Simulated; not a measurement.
# Fe on a Ga site in GaN, part 2 of 4

Aim: make an Fe on a Ga site in a supercell of 16 atoms of GaN, relax it, in the charges 0, -1, and find its formation energy, moment and surroundings.

DFT PBE, scalar-relativistic, plane waves, PAW. Earlier steps stand in the parts before.

## (5) Charge 0 again, with another moment

The COD entry's cell or inner coordinates are ideal or old and differ from later refinements, so a difference from it is no clean test against experiment.

From the relaxed positions the run starts again with a total moment of 1 μB; the lower of the two states is kept.

The input, input.yaml:

```yaml
crystal:
  lattice:
    - [0.0, 0.0, 5.2430305283]
    - [6.4368577988, 0.0, 0.0]
    - [-3.2184288994, 5.5744823743, 0.0]
  atoms:
    - { symbol: Fe, position: [0.9989961077, 0.1664495943, 0.3333710827], spin: 1.0 }
    - { symbol: Ga, position: [0.9985551742, 0.1661060587, 0.8331833239] }
    - { symbol: Ga, position: [0.9986064341, 0.6666300172, 0.3337472286] }
    - { symbol: Ga, position: [0.9985963778, 0.6666492295, 0.8332195328] }
    - { symbol: Ga, position: [0.4984525651, 0.3333363353, 0.1664474069] }
    - { symbol: Ga, position: [0.4984488774, 0.3333653931, 0.6671823052] }
    - { symbol: Ga, position: [0.4984476551, 0.8326184033, 0.1664733374] }
    - { symbol: Ga, position: [0.4984035262, 0.8331276388, 0.6667162542] }
    - { symbol: "N", position: [0.3757871243, 0.1664321733, 0.3333568074] }
    - { symbol: "N", position: [0.3749619399, 0.1662561134, 0.8332612891] }
    - { symbol: "N", position: [0.3749892159, 0.666528394, 0.3335850355] }
    - { symbol: "N", position: [0.3749860796, 0.6665602454, 0.8332819693] }
    - { symbol: "N", position: [0.8747213261, 0.333864383, 0.1659479239] }
    - { symbol: "N", position: [0.8747098001, 0.3338848069, 0.6681927074] }
    - { symbol: "N", position: [0.8747245037, 0.831622401, 0.1659842824] }
    - { symbol: "N", position: [0.874865854, 0.8331236929, 0.6667136786] }
  host:
    lattice:
      - [3.2184288994, 0.0, 0.0]
      - [-1.6092144497, 2.7872411872, 0.0]
      - [0.0, 0.0, 5.2430305283]
    atoms:
      - { symbol: Ga, position: [0.3333333333, 0.6666666667, -0.0008683109] }
      - { symbol: Ga, position: [0.6666666667, 0.3333333333, 0.4991316891] }
      - { symbol: "N", position: [0.3333333333, 0.6666666667, 0.3758683109] }
      - { symbol: "N", position: [0.6666666667, 0.3333333333, 0.8758683109] }
basis:
  ecutwfc: 420
  xc_grid: 2
kpoints:
  mp_grid: { grid: [3, 3, 3], shift: [0.0, 0.0, 0.0] }
hamiltonian:
  xc: pbe
scf:
  occupations: { method: gaussian, width: 0.01 }
output:
  forces: true
  stress: false
  eigenvalues: true
  populations: true
  charged_corrections:
    defect_position: [0.99913169, 0.16666667, 0.33333333]
    epsilon: [[10.4932, 0.0, 0.0], [0.0, 10.4932, 0.0], [0.0, 0.0, 11.6886]]
magnetization:
  spin_polarized: true
relax:
  adjacent_minimum: "off"
  f_tol: 0.025
  max_steps: 45
```

Command:

```
> dft run input.yaml --threads 2 --pin off --max-ram 5120MiB --backend cpu --events-out ev --progress --plain --runs-dir out
```

Standard output, cut to the lines that bear on the results:

```text
Warning: RAYON_NUM_THREADS=2 ignored (pool sized by the plan → 2); use --threads N
[...]
Pseudopotentials: kind: paw
Pseudopotential: Fe, paw, valence charge 16, recommended cutoff 420 eV (normal), Fe.paw
Pseudopotential: Ga, paw, valence charge 13, recommended cutoff 420 eV (normal), Ga.paw
Pseudopotential: N, paw, valence charge 5, recommended cutoff 420 eV (normal), N.paw
Functional definition: PBE
[...]
Crystal: 16 atoms, lattice volume = 188.131 Å³
[...]
relax step   2: F+E_penalty+E_count = -34038.78543627 eV  Δ(F+E_penalty+E_count) = -1.799e-6 eV  max|allowed force component| = 4.984e-3 eV/Å  Δτ_max = 0.0000 Å  (4 SCF iters, accepted)
SCF converged after 4 iterations
Magnetization: 5.0000 μB (76.0000 up, 71.0000 down)
Absolute magnetization: 5.0083 μB (∫|ρ↑−ρ↓|, with the PAW one-centre terms)
Spin contamination: 0.0095 ħ² per cell (⟨S²⟩ above its minimum at these occupations)
```

## (6) The log goes on: Fe on a Ga site (b), charge +0, atoms relaxed at the host's cell, started again with a moment of 1 muB

Output, continued:

```text
Per-site moments (μB) at R_I (Å): [(3.456904077058218, 0.8149048072830539), (0.010503848220168366, 0.810708111663969), (0.010502045852252818, 0.8107224641340641), (0.010504111281327886, 0.8107360105108551), (0.009279632951954303, 0.8113649021167008), (0.009280361688772653, 0.8113703776691354), (0.00927973842479978, 0.8113621210204711), (0.0003618883908535088, 0.8111966235363582), (0.14227886650466878, 0.8121449273825547), (0.014323302210360421, 0.8112100739775021), (0.014323269342023217, 0.8111966235363582), (0.014323310394773208, 0.8112029540851268), (0.16571129311676697, 0.810708111663969), (0.1657059974859458, 0.810726905319528), (0.16571873817965674, 0.8107224641340641), (0.007506144479568586, 0.8110693813060409)]
Free energy (F): -34038.785436 eV
Harris-Foulkes:  -34038.785436 eV  (|F-HF|=1.71e-8)
Internal energy: -34038.785436 eV  (E = F + TS)
E sigma→0 (E₀):  -34038.785436 eV
Fermi energy:    10.537821 eV
--- Per-component energies (eV) ---
  E_band       = -418.878263
  E_kinetic    = 2191.449268
  E_local      = -16740.154606  (includes V_loc(G=0)·N_el)
  E_nonlocal   = 3590.126971
  E_hartree    = 7539.937628
  E_xc         = -1073.516239
  E_vxc        = -1159.052354  (∫ρ·V_xc dr)
  E_paw        = -16337.338655  (= ΣΔE_a)
  E_vpaw       = -3381.119578  (= ΣTr[D̂ρ^β])
  E_aug_tail   = 0.001684  (compensation charges beyond the density's cutoff)
  E_ewald      = -13209.291488
  E_smearing   = -0.000000  (= −TS)
  E_closure    = -0.000000  (closes the sum)
  Σ components = -34038.785436   (vs F -34038.785436, Δ=0.00e0)
--- Forces (eV/Å), atoms counted from 1 ---
  atom   1  Fe     0.00043994    -0.00032746    -0.00391990
  atom   2  Ga     0.00011403     0.00034939     0.00340266
  atom   3  Ga    -0.00052501    -0.00088101     0.00088958
  atom   4  Ga    -0.00029813    -0.00027812     0.00119104
  atom   5  Ga    -0.00013605     0.00065401    -0.00057581
  atom   6  Ga    -0.00008493    -0.00081035    -0.00103854
  atom   7  Ga     0.00047093     0.00048366     0.00011869
  atom   8  Ga    -0.00019585    -0.00017893    -0.00498448
  atom   9  N      0.00010549     0.00079439     0.00301047
  atom  10  N     -0.00015421     0.00002861    -0.00030780
  atom  11  N      0.00112163    -0.00053324    -0.00075517
  atom  12  N     -0.00040921    -0.00002579    -0.00095288
  atom  13  N     -0.00358616     0.00242667     0.00139247
  atom  14  N     -0.00034258    -0.00320101     0.00204595
  atom  15  N      0.00361829     0.00110542     0.00132739
  atom  16  N     -0.00013816     0.00039375    -0.00085269
  max |Σ_I F_I| component: 9.01e-6 eV/Å
--- Band table (eV; the first three rows and the last of 28) ---
  k-point 0 ↑: bands = ["-80.0060", "-46.0112", "-46.0112", "-46.0109", "-6.2701", "-5.5121", "-5.5119", "-5.5030", "-5.4791", "-5.2845", "-5.2845", "-5.2716", "-4.0565", "-4.0493", "-4.0493", "-4.0107", "-4.0106", "-4.0009", "-3.9781", "-3.9781", "-3.9721", "-3.9286", "-3.9286", "-3.8926", "-3.8925", "-3.8694", "-3.8602", "-3.8486", "-3.8486", "-3.8345", "-3.8237", "-3.8237", "-3.7990", "-3.7989", "-3.7640", "-3.7640", "-3.7553", "-3.7302", "-3.7302", "-3.7226", "-2.7648", "-2.7647", "-2.7647", "-2.4698", "-2.1557", "-2.1322", "-2.1321", "2.6434", "2.9855", "2.9856", "3.4285", "4.0201", "4.0202", "4.8150", "5.1745", "5.1746", "5.7555", "5.7556", "5.8611", "5.9923", "6.2264", "6.2264", "6.7169", "6.9994", "6.9995", "7.6976", "7.6977", "7.9617", "8.3874", "8.6099", "8.6099", "8.9245", "8.9245", "9.8911", "10.2357", "10.2358", "11.2452", "13.6315", "14.5535", "14.5536", "14.6110", "14.9463", "14.9465", "15.5422", "15.6051", "15.6054", "16.1244", "17.7446", "17.7448", "18.4091"]
  k-point 1 ↑: bands = ["-80.0060", "-46.0112", "-46.0112", "-46.0109", "-6.0427", "-5.6405", "-5.5051", "-5.4783", "-5.4504", "-5.3192", "-5.2864", "-5.2652", "-4.0356", "-4.0323", "-4.0172", "-4.0095", "-3.9858", "-3.9768", "-3.9731", "-3.9576", "-3.9359", "-3.9216", "-3.9167", "-3.8970", "-3.8790", "-3.8685", "-3.8684", "-3.8626", "-3.8492", "-3.8482", "-3.8413", "-3.8363", "-3.8153", "-3.8074", "-3.7930", "-3.7804", "-3.7761", "-3.7568", "-3.7446", "-3.7328", "-3.4209", "-2.8677", "-2.8212", "-2.4229", "-2.1412", "-2.0005", "-1.9407", "2.9758", "3.4192", "3.4693", "3.9317", "4.1715", "4.5075", "4.6779", "4.9845", "5.1195", "5.4485", "5.6708", "5.7969", "6.0665", "6.0897", "6.3199", "6.4257", "6.6382", "7.1672", "7.2814", "7.6195", "7.7635", "7.9529", "7.9909", "8.3670", "8.6276", "8.9363", "9.1478", "9.7252", "10.0494", "12.7521", "14.2102", "14.8333", "15.3308", "15.4024", "15.4303", "15.5600", "15.7968", "16.1946", "16.2207", "16.7261", "17.5469", "17.5674", "17.6873"]
  k-point 2 ↑: bands = ["-80.0060", "-46.0112", "-46.0112", "-46.0109", "-6.0428", "-5.6405", "-5.5052", "-5.4783", "-5.4503", "-5.3192", "-5.2865", "-5.2652", "-4.0356", "-4.0323", "-4.0172", "-4.0095", "-3.9858", "-3.9767", "-3.9731", "-3.9576", "-3.9359", "-3.9216", "-3.9167", "-3.8970", "-3.8790", "-3.8685", "-3.8684", "-3.8626", "-3.8492", "-3.8483", "-3.8413", "-3.8363", "-3.8153", "-3.8074", "-3.7931", "-3.7804", "-3.7761", "-3.7568", "-3.7446", "-3.7328", "-3.4209", "-2.8677", "-2.8212", "-2.4229", "-2.1412", "-2.0005", "-1.9407", "2.9758", "3.4191", "3.4693", "3.9317", "4.1715", "4.5076", "4.6777", "4.9845", "5.1195", "5.4485", "5.6708", "5.7968", "6.0666", "6.0897", "6.3201", "6.4257", "6.6382", "7.1672", "7.2813", "7.6196", "7.7635", "7.9529", "7.9909", "8.3670", "8.6276", "8.9363", "9.1478", "9.7252", "10.0494", "12.7520", "14.2102", "14.8333", "15.3307", "15.4020", "15.4303", "15.5602", "15.7968", "16.1950", "16.2208", "16.7261", "17.5469", "17.5674", "17.6873"]
  k-point 13 ↓: bands = ["-75.6305", "-41.7430", "-41.7430", "-41.7372", "-5.6200", "-5.5665", "-5.4611", "-5.4557", "-5.2604", "-5.1592", "-5.1402", "-5.1025", "-3.9897", "-3.9884", "-3.9815", "-3.9782", "-3.9719", "-3.9614", "-3.9585", "-3.9424", "-3.9393", "-3.9331", "-3.9300", "-3.9150", "-3.8994", "-3.8648", "-3.8518", "-3.8517", "-3.8426", "-3.8386", "-3.8190", "-3.8125", "-3.8083", "-3.7924", "-3.7897", "-3.7747", "-3.7721", "-3.7717", "-3.7591", "-3.4512", "-3.3640", "-3.2667", "-2.7022", "-2.6465", "-2.5436", "-2.1704", "-2.0275", "3.5148", "3.7768", "4.0829", "4.0951", "4.5048", "4.8270", "5.1197", "5.1670", "6.0364", "6.0500", "6.4239", "6.6013", "6.7769", "6.9932", "7.1359", "7.2410", "7.5983", "7.6916", "7.7295", "7.9722", "8.0465", "8.2531", "8.2670", "8.3212", "10.8596", "10.9735", "11.5248", "11.5332", "11.8857", "14.4470", "14.5960", "14.6939", "15.8107", "15.8264", "15.8519", "16.1451", "16.2666", "16.6167", "16.6990", "16.7597", "17.0813", "17.1974", "17.6719"]
--- Relaxed structure (2 steps of the walk, 2 accepted, 0 SCFs on fresh bases) ---
  F+E_penalty+E_count = -34038.78543627 eV   max|allowed force component| = 4.984e-3 eV/Å
  atoms:
    - { symbol: Fe, position: [0.9989961076999998, 0.16644959430000003, 0.3333710827] }
    - { symbol: Ga, position: [0.9985551741999997, 0.16610605869999995, 0.8331833238999999] }
    - { symbol: Ga, position: [0.9986064340999998, 0.6666300172, 0.3337472286] }
    - { symbol: Ga, position: [0.9985963777999998, 0.6666492295, 0.8332195328] }
    - { symbol: Ga, position: [0.4984525650999999, 0.3333363353, 0.1664474069] }
    - { symbol: Ga, position: [0.4984488773999999, 0.3333653931000001, 0.6671823052] }
    - { symbol: Ga, position: [0.49844765509999994, 0.8326184032999999, 0.1664733374] }
    - { symbol: Ga, position: [0.4984035261999999, 0.8331276388, 0.6667162542] }
    - { symbol: N, position: [0.37578712429999994, 0.1664321733, 0.3333568074] }
    - { symbol: N, position: [0.37496193989999993, 0.16625611340000002, 0.8332612891] }
    - { symbol: N, position: [0.37498921589999995, 0.6665283939999999, 0.3335850355] }
    - { symbol: N, position: [0.3749860795999999, 0.6665602453999999, 0.8332819693] }
    - { symbol: N, position: [0.8747213260999999, 0.333864383, 0.1659479239] }
    - { symbol: N, position: [0.8747098000999999, 0.3338848069, 0.6681927074] }
    - { symbol: N, position: [0.8747245036999999, 0.8316224009999998, 0.1659842824] }
    - { symbol: N, position: [0.8748658539999999, 0.8331236929000001, 0.6667136786] }
--- Löwdin populations: 16 sites ---
  site symbol       q [e]    m [muB]
     0     Fe     14.6490     3.7104
     1     Ga     12.2681     0.0210
     2     Ga     12.2681     0.0210
     3     Ga     12.2681     0.0211
     4     Ga     12.2673     0.0166
     5     Ga     12.2674     0.0166
     6     Ga     12.2673     0.0166
     7     Ga     12.2355     0.0018
     8      N      5.7968     0.2371
     9      N      5.7317     0.0181
    10      N      5.7317     0.0181
    11      N      5.7317     0.0181
    12      N      5.7972     0.2681
    13      N      5.7972     0.2681
    14      N      5.7972     0.2681
    15      N      5.7350     0.0093
  spilling = 0.002658 (of n_electrons = 147.000000)
```

It took 85 s on 2 threads of Arm Neoverse V2, shared host; peak memory 0.72 GiB.

The steps of the relaxation:

```
step  energy from step 1 (eV/cell)  largest force component (eV/Å)
   1                        0.0000                          0.0050
   2                        0.0000                          0.0050
```

Step 1 is the start. Step 2 solves the same geometry again.

The cell's moment is 5.00 μB; within the atoms' spheres the largest parts sit on Fe1 (3.46).

Both starts end within 3 meV of each other, with 5.00 and 5.00 μB.

## (7) Relaxing the defect, charge -1

The start is the relaxed geometry of the nearest charge, nudged a little.

Changes to input.yaml since step 5:

```diff
@@ -6,3 +6,3 @@
   atoms:
-    - { symbol: Fe, position: [0.9989961077, 0.1664495943, 0.3333710827], spin: 1.0 }
+    - { symbol: Fe, position: [1.0058940198, 0.1644338297, 0.3317561873], spin: 4.0 }
     - { symbol: Ga, position: [0.9985551742, 0.1661060587, 0.8331833239] }
@@ -14,3 +14,3 @@
     - { symbol: Ga, position: [0.4984035262, 0.8331276388, 0.6667162542] }
-    - { symbol: "N", position: [0.3757871243, 0.1664321733, 0.3333568074] }
+    - { symbol: "N", position: [0.3713136734, 0.1636559445, 0.3309353979] }
     - { symbol: "N", position: [0.3749619399, 0.1662561134, 0.8332612891] }
@@ -18,5 +18,5 @@
     - { symbol: "N", position: [0.3749860796, 0.6665602454, 0.8332819693] }
-    - { symbol: "N", position: [0.8747213261, 0.333864383, 0.1659479239] }
-    - { symbol: "N", position: [0.8747098001, 0.3338848069, 0.6681927074] }
-    - { symbol: "N", position: [0.8747245037, 0.831622401, 0.1659842824] }
+    - { symbol: "N", position: [0.8738942133, 0.3339808037, 0.167948217] }
+    - { symbol: "N", position: [0.8693692164, 0.3348137302, 0.6666106772] }
+    - { symbol: "N", position: [0.8749435074, 0.8343355144, 0.1698015743] }
     - { symbol: "N", position: [0.874865854, 0.8331236929, 0.6667136786] }
@@ -32,2 +32,3 @@
       - { symbol: "N", position: [0.6666666667, 0.3333333333, 0.8758683109] }
+total_charge: -1
 basis:
@@ -49,2 +50,6 @@
     epsilon: [[10.4932, 0.0, 0.0], [0.0, 10.4932, 0.0], [0.0, 0.0, 11.6886]]
+  write_density: true
+  write_potential: true
+  elf: true
+  volumetric_format: npy
 magnetization:
```

Command:

```
> dft run input.yaml --threads 2 --pin off --max-ram 5120MiB --backend cpu --events-out ev --progress --plain --runs-dir out
```

Standard output, cut to the lines that bear on the results:

```text
Warning: RAYON_NUM_THREADS=2 ignored (pool sized by the plan → 2); use --threads N
[...]
[... 5 set-up lines as earlier in the session ...]
[...]
Crystal: 16 atoms, lattice volume = 188.131 Å³
[...]
relax step   3: F+E_penalty+E_count = -34027.52142993 eV  Δ(F+E_penalty+E_count) = -5.070e-2 eV  max|allowed force component| = 2.701e-2 eV/Å  Δτ_max = 0.0494 Å  (9 SCF iters, dr2 threshold 4.50e-5 eV, accepted)
[...]
spin=Collinear: Resta preconditioning applied to the charge; magnetization (m = ρ↑ − ρ↓) channel mixes plain (no charge-response kernel on spin).
[...]
SCF iter   4: F=—  HF=-34027.521435 eV  |F-HF|=—  |Δ(HF+E_count)|=   5.90e-7  Δρ=8.38e-6 (↑5.12e-6 ↓8.38e-6)  dr2=1.74e-7  dr2_m=2.47e-8  M=4.074 μB ∫|m|=4.085 μB  β_m=0.60  ethr=1.73e-10  ⟨swp⟩=2.5  Hψ=4668  notcnv=0
```

[end of part 2 of 4]
